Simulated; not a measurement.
# Mn2SnS4: one candidate structure

Where does Mn2SnS4 go from the start given, structure listed in a database for this formula (Cmmm, No. 65)?

Computed with an electronic-structure code (DFT PBEsol, scalar-relativistic, plane waves, PAW, unless a step's input says otherwise).

1 further run of the same task is left out (it didn't finish).

## 1. The system as given

Symmetry: Cmmm, No. 65, orthorhombic system. Conventional cell: a = 7.353 Å, b = 10.414 Å, c = 3.680 Å, α = 90.00°, β = 90.00°, γ = 90.00°. Mn (site symmetry 2/m) is surrounded by 6 S at 2.60 Å. Sn (site symmetry mmm) is surrounded by 6 S at 2.58 to 2.60 Å. S (site symmetry m2m) has 1 Sn at 2.58 Å and 4 Mn at 2.60 Å in its first shell of neighbours. S (site symmetry 2mm) has 2 Sn at 2.60 Å and 2 Mn at 2.60 Å in its first shell of neighbours.

Coordinates:

```cif
data_structure
_symmetry_space_group_name_H-M 'Cmmm'
_symmetry_Int_Tables_number 65
_cell_length_a 7.3528
_cell_length_b 10.4142
_cell_length_c 3.6796
_cell_angle_alpha 90.000
_cell_angle_beta 90.000
_cell_angle_gamma 90.000
_cell_volume 281.76
loop_
_atom_site_label
_atom_site_type_symbol
_atom_site_symmetry_multiplicity
_atom_site_Wyckoff_symbol
_atom_site_fract_x
_atom_site_fract_y
_atom_site_fract_z
_atom_site_occupancy
Mn1 Mn 4 f 0.25000 0.75000 0.50000 1
Sn1 Sn 2 a 0.00000 0.00000 0.00000 1
S1 S 4 i 0.50000 0.25216 0.00000 1
S2 S 4 h 0.24912 0.00000 0.50000 1
```

## 2. A first look at the start

Input file input.yaml:

```yaml
crystal:
  lattice:
    - [3.676388, -5.207091, 0.0]
    - [3.676388, 5.207091, 0.0]
    - [0.0, 0.0, 3.679597]
  atoms:
    - { symbol: Mn, position: [0.5, 0.0, 0.5], spin: 4.0 }
    - { symbol: Mn, position: [0.0, 0.5, 0.5], spin: 4.0 }
    - { symbol: Sn, position: [0.0, 0.0, 0.0] }
    - { symbol: S, position: [0.247842, 0.752158, 0.0] }
    - { symbol: S, position: [0.752158, 0.247842, 0.0] }
    - { symbol: S, position: [0.24912, 0.24912, 0.5] }
    - { symbol: S, position: [0.75088, 0.75088, 0.5] }
basis:
  ecutwfc: 420
kpoints:
  mp_grid: { grid: [4, 4, 6] }
hamiltonian:
  xc: pbesol
scf:
  occupations: { method: gaussian, width: 0.1 }
  lower_state_search: "off"
output:
  forces: true
  stress: true
  eigenvalues: true
  populations: true
magnetization:
  spin_polarized: true
```

The run is started by

```
> dft run input.yaml --threads 1 --pin off --max-ram 2560MiB --backend cpu --events-out ev --progress --plain --runs-dir out
```

Standard output, cut to the lines that bear on the results:

```text
Warning: RAYON_NUM_THREADS=1 ignored (pool sized by the plan → 1); use --threads N
[...]
Pseudopotentials: kind: paw
Pseudopotential: Mn, paw, valence charge 15, recommended cutoff 420 eV (normal), Mn.paw
Pseudopotential: Sn, paw, valence charge 14, recommended cutoff 420 eV (normal), Sn.paw
Pseudopotential: S, paw, valence charge 6, recommended cutoff 420 eV (normal), S.paw
Functional definition: PBEsol
[...]
Crystal: 7 atoms, lattice volume = 140.879 Å³
Basis set: ecut = 420 eV, 2793 PW (Γ), exchange–correlation on 90×90×50 points (8 copies of the dense FFT grid, shifted against one another)
Bands: 46, of which v1, the nominal top of the filled ones, is band 34 counted from 1 (33 counted from 0)
Symmetry: 8 space group operations
Space group: Cmmm (ITA 65), of the structure as read, at distance tolerance 5.2e-5 Å
Magnetic group: BNS 65.481 (UNI 579), of the structure as read, at distance tolerance 5.2e-5 Å
k-points: 28 of 96
[...]
Starting moments: Σ|m| = 8 μB on 2 of 7 sites
[...]
SCF iter   1: F=—  HF=-17242.489803 eV  |F-HF|=—  |Δ(HF+E_count)|=         —  Δρ=2.90e-1 (↑8.11e-2 ↓2.90e-1)  dr2=2.58e2  dr2_m=1.56e1  M=2.370 μB ∫|m|=2.467 μB  β_m=0.30  ethr=3.10e-3  ⟨swp⟩=6.8  Hψ=10107  notcnv=0  defer=22
[...]
spin=Collinear: Kerker preconditioning applied to the charge; magnetization (m = ρ↑ − ρ↓) channel mixes plain (no charge-response kernel on spin).
[...]
Absolute magnetization: 9.2874 μB (∫|ρ↑−ρ↓|, with the PAW one-centre terms)
Spin contamination: 0.1776 ħ² per cell (⟨S²⟩ above its minimum at these occupations)
Per-site moments (μB) at R_I (Å): [(4.140464121834632, 1.0728426989659283), (4.140464121834631, 1.0728426989659283), (-0.014020279590346652, 1.06469207428815), (0.07926898009551366, 1.06469207428815), (0.07926898009551359, 1.06469207428815), (0.0392452458254196, 1.0709178244127966), [...]
Free energy (F): -17229.739388 eV
[...]
E sigma→0 (E₀):  -17229.731708 eV
Entropy (-TS):   -0.015361 eV (-2.194 meV/atom)
Fermi energy:    8.736458 eV
[...]
--- Forces (eV/Å), atoms counted from 1 ---
  atom   1  Mn     0.00000000    -0.00000000    -0.00000000
  atom   2  Mn     0.00000000     0.00000000    -0.00000000
  atom   3  Sn     0.00000000     0.00000000     0.00000000
  atom   4  S      0.00000000     0.08462261    -0.00000000
  atom   5  S     -0.00000000    -0.08462261     0.00000000
  atom   6  S     -0.11480307     0.00000000    -0.00000000
  atom   7  S      0.11480307     0.00000000     0.00000000
[...]
--- Stress (GPa, compression-positive) ---
       -3.761875      -0.000000       0.000000
       -0.000000      -4.429895      -0.000000
        0.000000      -0.000000      -4.233725
  P = ⅓ Tr σ = -4.1418 GPa (-41.418 kbar)
--- Band table (eV; the first three rows and the last of 56) ---
[...]
--- Löwdin populations: 7 sites ---
  site symbol       q [e]    m [muB]
     0     Mn     13.9744     4.3956
     1     Mn     13.9744     4.3956
     2     Sn     13.3321    -0.0303
     3      S      6.6456     0.1246
     4      S      6.6456     0.1246
     5      S      6.4883     0.0596
     6      S      6.4883     0.0596
  spilling = 0.006636 (of n_electrons = 68.000000)
```

Run time: 41 s. Hardware: 1 thread of Arm Neoverse V1, shared host; peak memory 0.58 GiB.

Per atom:

```csv
atom,moment in the atom's sphere (μB),Löwdin electrons
Mn1,4.14,13.97
Mn2,4.14,13.97
Sn3,-0.01,13.33
S4,0.08,6.65
S5,0.08,6.65
S6,0.04,6.49
S7,0.04,6.49
```

The Löwdin counts miss 0.45 of the 68 electrons, which the atomic orbitals do not span, so they are no charges.

From the probe: pressure -4.1 GPa, largest force 0.11 eV/Å, gap on this mesh none (metal). Stress or forces are large, so a loose relaxation on a coarse mesh comes first.

## 3. Rough relaxation on the coarse mesh

input.yaml: that of step 2 with these lines changed.

```diff
@@ -6,4 +6,4 @@
   atoms:
-    - { symbol: Mn, position: [0.5, 0.0, 0.5], spin: 4.0 }
-    - { symbol: Mn, position: [0.0, 0.5, 0.5], spin: 4.0 }
+    - { symbol: Mn, position: [0.5, 0.0, 0.5], spin: 4.55 }
+    - { symbol: Mn, position: [0.0, 0.5, 0.5], spin: 4.55 }
     - { symbol: Sn, position: [0.0, 0.0, 0.0] }
@@ -29 +29,6 @@
   spin_polarized: true
+relax:
+  adjacent_minimum: "off"
+  f_tol: 0.04
+  max_steps: 70
+  cell: { stress_tol: 0.4 }
```

The run is started by

```
> dft run input.yaml --threads 1 --pin off --max-ram 2560MiB --backend cpu --events-out ev --progress --plain --runs-dir out
```

Standard output:

```text
Warning: RAYON_NUM_THREADS=1 ignored (pool sized by the plan → 1); use --threads N
Engine: dft, aarch64-unknown-linux-gnu
[... 5 set-up lines as earlier in the session ...]
  exchange = pbesol_x
  correlation = pbesol_c
Crystal: 7 atoms, lattice volume = 140.879 Å³
Basis set: ecut = 420 eV, 2793 PW (Γ), exchange–correlation on 90×90×50 points (8 copies of the dense FFT grid, shifted against one another)
Bands: 47, of which v1, the nominal top of the filled ones, is band 34 counted from 1 (33 counted from 0)
[... 2 set-up lines as earlier in the session ...]
Magnetic group: BNS 65.481 (UNI 579), of the structure as read, at distance tolerance 5.2e-5 Å
k-points: 28 of 96
Non-local potential: Mn, projectors of the file, l = 0: 3, l = 1: 2, l = 2: 3, l = 3: 1
Non-local potential: Sn, projectors of the file, l = 0: 2, l = 1: 2, l = 2: 2, l = 3: 2
Non-local potential: S, projectors of the file, l = 0: 2, l = 1: 2, l = 2: 2
PAW form: soft (Blöchl's): semilocal exchange-correlation on the pseudo side does not see the compensation charge
PAW frozen core: Mn, regenerated for the run's functional, and the local potential with it (the file was generated under x = pbe(κ = 0.804, μ = 0.2195149727645171), c = pbe(β = 0.06672455060314922))
PAW frozen core: Sn, regenerated for the run's functional, and the local potential with it (the file was generated under x = pbe(κ = 0.804, μ = 0.2195149727645171), c = pbe(β = 0.06672455060314922))
PAW frozen core: S, regenerated for the run's functional, and the local potential with it (the file was generated under x = pbe(κ = 0.804, μ = 0.2195149727645171), c = pbe(β = 0.06672455060314922))
PAW one-centre angular grid: Mn, 590 points (default); XC on 64 Gauss nodes
PAW one-centre angular grid: Sn, 590 points (default); XC on 64 Gauss nodes
PAW one-centre angular grid: S, 110 points (default); XC on 64 Gauss nodes
Initial density: superposition of atomic densities (chi_scale 0.1, normalization cell, long waves kept (reshape's long-wave potential 0.05 eV rms))
Starting moments: Σ|m| = 9.1 μB on 2 of 7 sites
Initial wavefunctions: pseudopotential atomic-orbital guess
Functional: x = pbesol(κ = 0.804, μ = 0.12345679012345678), c = pbesol(β = 0.046)
SCF iter   1: F=—  HF=-17240.756336 eV  |F-HF|=—  |Δ(HF+E_count)|=         —  Δρ=2.84e-1 (↑6.40e-2 ↓2.84e-1)  dr2=2.23e2  dr2_m=1.76e1  M=3.159 μB ∫|m|=3.236 μB  β_m=0.30  ethr=3.10e-3  ⟨swp⟩=7.3  Hψ=10603  notcnv=0
preconditioner: auto → Kerker (q_TF=auto, 2.416 Å⁻¹)  [metal: Δε(μ)=0.006 eV  Ē_g=11.073 eV  σ=0.100 eV  W_gap=0.03  n_scr=36 (ndim 8)  ℏωp=22.6 eV  f_vac=0.015  D(μ)=8.56/eV (n_scr^D=80)]
spin=Collinear: Kerker preconditioning applied to the charge; magnetization (m = ρ↑ − ρ↓) channel mixes plain (no charge-response kernel on spin).
SCF iter   2: F=—  HF=-17235.040238 eV  |F-HF|=—  |Δ(HF+E_count)|=    5.72e0  Δρ=1.02e-1 (↑1.02e-1 ↓5.16e-2)  dr2=2.64e1  dr2_m=9.96e-1  M=8.325 μB ∫|m|=8.779 μB  β_m=0.30  ethr=3.10e-3  ⟨swp⟩=4.1  Hψ=6736  notcnv=0  defer=220
SCF iter   3: F=—  HF=-17230.654204 eV  |F-HF|=—  |Δ(HF+E_count)|=    4.39e0  Δρ=3.08e-2 (↑2.78e-2 ↓3.08e-2)  dr2=4.02e0  dr2_m=3.29e-2  M=9.181 μB ∫|m|=9.265 μB  β_m=0.30  ethr=3.10e-3  ⟨swp⟩=3.5  Hψ=5793  notcnv=0  defer=259
Mixer restart at iter 3: flushing history
spin-set hold released at iteration 3 (the charge has settled, or the pull on large starting moments outlasts its swing): the magnetisation degrees of freedom join the quasi-Newton model from the next iteration; the mixer history was flushed
SCF iter   4: F=—  HF=-17229.926204 eV  |F-HF|=—  |Δ(HF+E_count)|=   7.28e-1  Δρ=1.61e-2 (↑1.07e-2 ↓1.61e-2)  dr2=1.03e0  dr2_m=7.53e-2  M=9.313 μB ∫|m|=9.327 μB  β_m=0.38  ethr=3.10e-3  ⟨swp⟩=2.8  Hψ=4733  notcnv=0  defer=269
SCF iter   5: F=—  HF=-17229.806435 eV  |F-HF|=—  |Δ(HF+E_count)|=   1.20e-1  Δρ=8.17e-3 (↑6.98e-3 ↓8.17e-3)  dr2=3.99e-1  dr2_m=2.69e-2  M=9.288 μB ∫|m|=9.309 μB  β_m=0.64  ethr=1.52e-3  ⟨swp⟩=2.5  Hψ=3445  notcnv=0  defer=266
SCF iter   6: F=—  HF=-17229.743241 eV  |F-HF|=—  |Δ(HF+E_count)|=   6.32e-2  Δρ=1.95e-3 (↑1.64e-3 ↓1.95e-3)  dr2=3.02e-2  dr2_m=3.84e-4  M=9.238 μB ∫|m|=9.298 μB  β_m=0.79  ethr=5.86e-4  ⟨swp⟩=2.6  Hψ=4120  notcnv=0  defer=256
SCF iter   7: F=—  HF=-17229.739058 eV  |F-HF|=—  |Δ(HF+E_count)|=   4.18e-3  Δρ=9.15e-4 (↑8.01e-4 ↓9.15e-4)  dr2=8.22e-3  dr2_m=4.68e-5  M=9.226 μB ∫|m|=9.296 μB  β_m=0.90  ethr=4.44e-5  ⟨swp⟩=2.5  Hψ=4296  notcnv=0  defer=251
SCF iter   8: F=—  HF=-17229.739141 eV  |F-HF|=—  |Δ(HF+E_count)|=   8.24e-5  Δρ=3.69e-4 (↑3.69e-4 ↓2.88e-4)  dr2=2.04e-3  dr2_m=6.71e-6  M=9.221 μB ∫|m|=9.295 μB  β_m=0.95  ethr=1.21e-5  ⟨swp⟩=1.4  Hψ=2735  notcnv=0  defer=251
SCF iter   9: F=—  HF=-17229.739363 eV  |F-HF|=—  |Δ(HF+E_count)|=   2.23e-4  Δρ=2.35e-4 (↑2.21e-4 ↓2.35e-4)  dr2=4.03e-4  dr2_m=1.31e-6  M=9.216 μB ∫|m|=9.294 μB  β_m=0.97  ethr=3.01e-6  ⟨swp⟩=2.0  Hψ=3219  notcnv=0  defer=251
SCF iter  10: F=—  HF=-17229.739382 eV  |F-HF|=—  |Δ(HF+E_count)|=   1.87e-5  Δρ=5.84e-5 (↑5.13e-5 ↓5.84e-5)  dr2=3.60e-5  dr2_m=8.45e-7  M=9.218 μB ∫|m|=9.294 μB  β_m=0.91  ethr=5.92e-7  ⟨swp⟩=2.3  Hψ=3431  notcnv=0  defer=251
SCF iter  11: F=—  HF=-17229.739387 eV  |F-HF|=—  |Δ(HF+E_count)|=   4.52e-6  Δρ=3.36e-5 (↑1.98e-5 ↓3.36e-5)  dr2=5.33e-6  dr2_m=1.47e-7  M=9.218 μB ∫|m|=9.294 μB  β_m=0.96  ethr=5.29e-8  ⟨swp⟩=2.0  Hψ=3850  notcnv=0  defer=251
SCF iter  12: F=—  HF=-17229.739388 eV  |F-HF|=—  |Δ(HF+E_count)|=   1.50e-6  Δρ=7.67e-6 (↑5.72e-6 ↓7.67e-6)  dr2=3.38e-7  dr2_m=1.48e-8  M=9.218 μB ∫|m|=9.294 μB  β_m=0.95  ethr=7.83e-9  ⟨swp⟩=2.0  Hψ=3331  notcnv=0  defer=251
SCF iter  13: F=—  HF=-17229.739388 eV  |F-HF|=—  |Δ(HF+E_count)|=   8.17e-8  Δρ=8.25e-6 (↑8.25e-6 ↓5.70e-6)  dr2=2.59e-7  dr2_m=4.70e-9  M=9.218 μB ∫|m|=9.294 μB  β_m=0.83  ethr=1.47e-10  ⟨swp⟩=11.6  Hψ=13219  notcnv=0
iter 14 did not close the SCF: its close was put off until two iterations running show no level that it waits for move by more than its bar (scf_convergence_deferred on its scf_iter line)
SCF iter  14: F=-17229.739388 eV  HF=-17229.739388 eV  |F-HF|=8.00e-11  |Δ(HF+E_count)|=   4.07e-8  Δρ=1.22e-6 (↑1.22e-6 ↓1.02e-6)  dr2=8.98e-9  dr2_m=1.76e-10  M=9.218 μB ∫|m|=9.294 μB  β_m=0.91  ethr=1.47e-10  ⟨swp⟩=2.7  Hψ=8564  notcnv=0
SCF iter  15: F=-17229.739388 eV  HF=-17229.739388 eV  |F-HF|=1.38e-10  |Δ(HF+E_count)|=   2.91e-9  Δρ=5.32e-7 (↑4.71e-7 ↓5.32e-7)  dr2=1.86e-9  dr2_m=1.32e-11  M=9.218 μB ∫|m|=9.294 μB  ethr=1.32e-11  ⟨swp⟩=1.4  Hψ=6112  notcnv=0
SCF 1 converged in 15 iterations: F = -17229.739388 eV  dr2 = 1.86e-9
relax step   1: F+E_penalty+E_count = -17229.73938811 eV  Δ(F+E_penalty+E_count) = +0.000e0 eV  max|allowed force component| = 1.148e-1 eV/Å  Δτ_max = 0.0000 Å  P = -4.142 GPa  Ω = 140.879 Å³  (15 SCF iters, dr2 threshold 1.00e-7 eV, accepted)
[... 22 lines left out ...]
relax step   2: F+E_penalty+E_count = -17229.89564110 eV  Δ(F+E_penalty+E_count) = -1.563e-1 eV  max|allowed force component| = 8.406e-2 eV/Å  Δτ_max = 0.0397 Å  P = -0.641 GPa  Ω = 131.048 Å³  energy of the carried Pulay correction = +2.210e-3 eV  (11 SCF iters, dr2 threshold 7.00e-7 eV, accepted)
[... 14 lines left out ...]
relax step   3: F+E_penalty+E_count = -17229.91082333 eV  Δ(F+E_penalty+E_count) = -1.518e-2 eV  max|allowed force component| = 5.120e-3 eV/Å  Δτ_max = 0.0366 Å  P = +0.296 GPa  Ω = 127.470 Å³  energy of the carried Pulay correction = +3.055e-3 eV  (8 SCF iters, dr2 threshold 7.00e-7 eV, accepted)
[... 11 lines left out ...]
relax step   4: F+E_penalty+E_count = -17229.90795523 eV  Δ(F+E_penalty+E_count) = +2.868e-3 eV  max|allowed force component| = 5.857e-3 eV/Å  Δτ_max = 0.0000 Å  P = +0.294 GPa  Ω = 127.470 Å³  stress off target by 3.34e-1 GPa  SCF on the basis re-selected at this cell (its energy is not comparable with the rows above)  (6 SCF iters)
basis re-selected at this cell: Δ(F+E_penalty+E_count) = +2.868e-3 eV, ΔP = -0.002 GPa vs the last step (what re-selecting the basis moved, of the pressure what is left beyond the Pulay correction that the steps carried, after the strain that the cell walked since its last selection, with what the two solves' SCF thresholds leave and, on support functions, any second-order correction that the steps lacked; it is no measure of the basis error at this ecutwfc). This SCF's stress stands 3.34e-1 GPa from its target on what of the cell is left free (relax.cell.stress_tol is 4.00e-1 GPa) and its largest allowed force component is 5.86e-3 eV/Å (relax.f_tol is 4.00e-2 eV/Å): within both
SCF converged after 6 iterations
Magnetization: 8.5841 μB (38.2920 up, 29.7080 down)
Absolute magnetization: 8.6996 μB (∫|ρ↑−ρ↓|, with the PAW one-centre terms)
Spin contamination: 0.2094 ħ² per cell (⟨S²⟩ above its minimum at these occupations)
Per-site moments (μB) at R_I (Å): [(3.845028648730102, 1.033208509728184), (3.8450286487301066, 1.033208509728184), (-0.01700274848428915, 1.0507775560262391), (0.0660545419743922, 1.0407803891584995), (0.06605454197439206, 1.0407803891584995), (0.0326520982420624, 1.033208509728184), (0.03265209824206213, 1.033208509728184)]
Free energy (F): -17229.907955 eV
Harris-Foulkes:  -17229.907955 eV  (|F-HF|=2.26e-10)
Internal energy: -17229.894768 eV  (E = F + TS)
E sigma→0 (E₀):  -17229.901362 eV
Entropy (-TS):   -0.013187 eV (-1.884 meV/atom)
Fermi energy:    10.202680 eV
--- Per-component energies (eV) ---
  E_band       = -662.066238
  E_kinetic    = 1218.388423
  E_local      = -6571.871778  (includes V_loc(G=0)·N_el)
  E_nonlocal   = 588.980208
  E_hartree    = 2913.199507
  E_xc         = -985.602534
  E_vxc        = -731.832107  (∫ρ·V_xc dr)
  E_paw        = -8957.376057  (= ΣΔE_a)
  E_vpaw       = -992.130414  (= ΣTr[D̂ρ^β])
  E_aug_tail   = -0.000013  (compensation charges beyond the density's cutoff)
  E_ewald      = -5436.484461
  E_core_change = 0.871938  (= ΣΔE_core)
  E_smearing   = -0.013187  (= −TS)
  E_closure    = 0.000000  (closes the sum)
  Σ components = -17229.907955   (vs F -17229.907955, Δ=0.00e0)
--- Forces (eV/Å), atoms counted from 1 ---
  atom   1  Mn     0.00000000     0.00000000     0.00000000
  atom   2  Mn     0.00000000    -0.00000000     0.00000000
  atom   3  Sn     0.00000000     0.00000000     0.00000000
  atom   4  S     -0.00000000    -0.00585669    -0.00000000
  atom   5  S      0.00000000     0.00585669     0.00000000
  atom   6  S     -0.00288468     0.00000000    -0.00000000
  atom   7  S      0.00288468    -0.00000000     0.00000000
  max |Σ_I F_I| component: 8.67e-19 eV/Å
--- Stress (GPa, compression-positive) ---
        0.334281      -0.000000       0.000000
       -0.000000       0.324681      -0.000000
        0.000000      -0.000000       0.224259
  P = ⅓ Tr σ = 0.2944 GPa (2.944 kbar)
--- Band table (eV; the first three rows and the last of 56) ---
  k-point 0 ↑: bands = ["-71.3196", "-71.3193", "-40.2247", "-40.2241", "-40.1895", "-40.1821", "-40.1723", "-40.1716", "-11.9209", "-11.8284", "-11.8066", "-11.7854", "-11.7755", "-5.1486", "-3.3103", "-3.1370", "-2.7932", "1.8302", "2.9436", "3.6949", "5.1725", "5.1932", "6.3069", "6.4631", "6.5875", "6.8431", "7.0905", "7.1219", "7.1840", "7.1932", "7.6504", "7.6698", "8.3335", "8.4116", "8.5356", "8.5667", "9.0634", "10.1888", "10.9490", "11.1714", "12.3003", "12.6813", "12.8820", "14.2988", "14.7372", "14.9530", "15.4894"]
[... 3 lines left out ...]
--- Relaxed structure (3 steps of the walk, 3 accepted, 1 SCFs on fresh bases) ---
  F+E_penalty+E_count = -17229.90795523 eV   max|allowed force component| = 5.857e-3 eV/Å   (the final SCF, on the basis selected at the relaxed cell)
  cell:  # Å, volume = 127.4701 Å³
    - [3.5423863268819775, -5.007836048866118, -4.64351004202994e-33]
    - [3.5423863268819775, 5.007836048866118, -4.0653146118794395e-33]
    - [-3.813436508373792e-33, 2.042912415200246e-34, 3.5927944627236372]
  atoms:
    - { symbol: Mn, position: [0.5, 2.5893048823239884e-34, 0.49999999999999994] }
    - { symbol: Mn, position: [2.793276457597784e-34, 0.5, 0.49999999999999994] }
    - { symbol: Sn, position: [1.3522257903544328e-33, 1.3522257903544328e-33, 9.720431448270818e-35] }
    - { symbol: S, position: [0.2543353561202699, 0.7456646438797301, 2.280562762863539e-34] }
    - { symbol: S, position: [0.7456646438797301, 0.2543353561202699, 2.2805627628635373e-34] }
    - { symbol: S, position: [0.2591000174252471, 0.2591000174252471, 0.49999999999999994] }
    - { symbol: S, position: [0.7408999825747529, 0.7408999825747529, 0.49999999999999994] }
--- Löwdin populations: 7 sites ---
  site symbol       q [e]    m [muB]
     0     Mn     14.0644     4.1126
     1     Mn     14.0644     4.1126
     2     Sn     13.3511    -0.0398
     3      S      6.5654     0.1090
     4      S      6.5654     0.1090
     5      S      6.4433     0.0529
     6      S      6.4433     0.0529
  spilling = 0.007389 (of n_electrons = 68.000000)
```

Wall time 2.2 min (1 thread of Arm Neoverse V1, shared host); peak memory 0.6 GiB.

Relaxation path:

```
step  E - E(step 1) (eV/cell)  largest force component (eV/Å)  pressure (GPa)  volume (Å³)
   1                   0.0000                          0.1148           -4.14       140.88
   2                  -0.1563                          0.0841           -0.64       131.05
   3                  -0.1714                          0.0051            0.30       127.47
   4                  -0.1686                          0.0059            0.29       127.47
```

Step 1 is the start. Step 4 repeats the geometry before it on a plane-wave basis chosen anew for that cell, so its energy need not be comparable with the rows above.

Lengths and angles in the start's conventional setting:

|  | before | after | change |
| --- | --- | --- | --- |
| a (Å) | 7.353 | 7.085 | -3.6 % |
| b (Å) | 10.414 | 10.016 | -3.8 % |
| c (Å) | 3.680 | 3.593 | -2.4 % |
| volume (Å³/atom) | 20.13 | 18.21 | -9.5 % |
| shortest distance (Å) | 2.581 | 2.505 | -3.0 % |
| space group (0.01 Å) | Cmmm | Cmmm | same |

The run keeps the 8 symmetry operations of the start, so it could not have lowered the symmetry.

Per atom:

```csv
atom,moment in the atom's sphere (μB),Löwdin electrons
Mn1,3.85,14.06
Mn2,3.85,14.06
Sn3,-0.02,13.35
S4,0.07,6.57
S5,0.07,6.57
S6,0.03,6.44
S7,0.03,6.44
```

The Löwdin counts miss 0.50 of the 68 electrons, which the atomic orbitals do not span, so they are no charges.

[end of part 1 of 2]
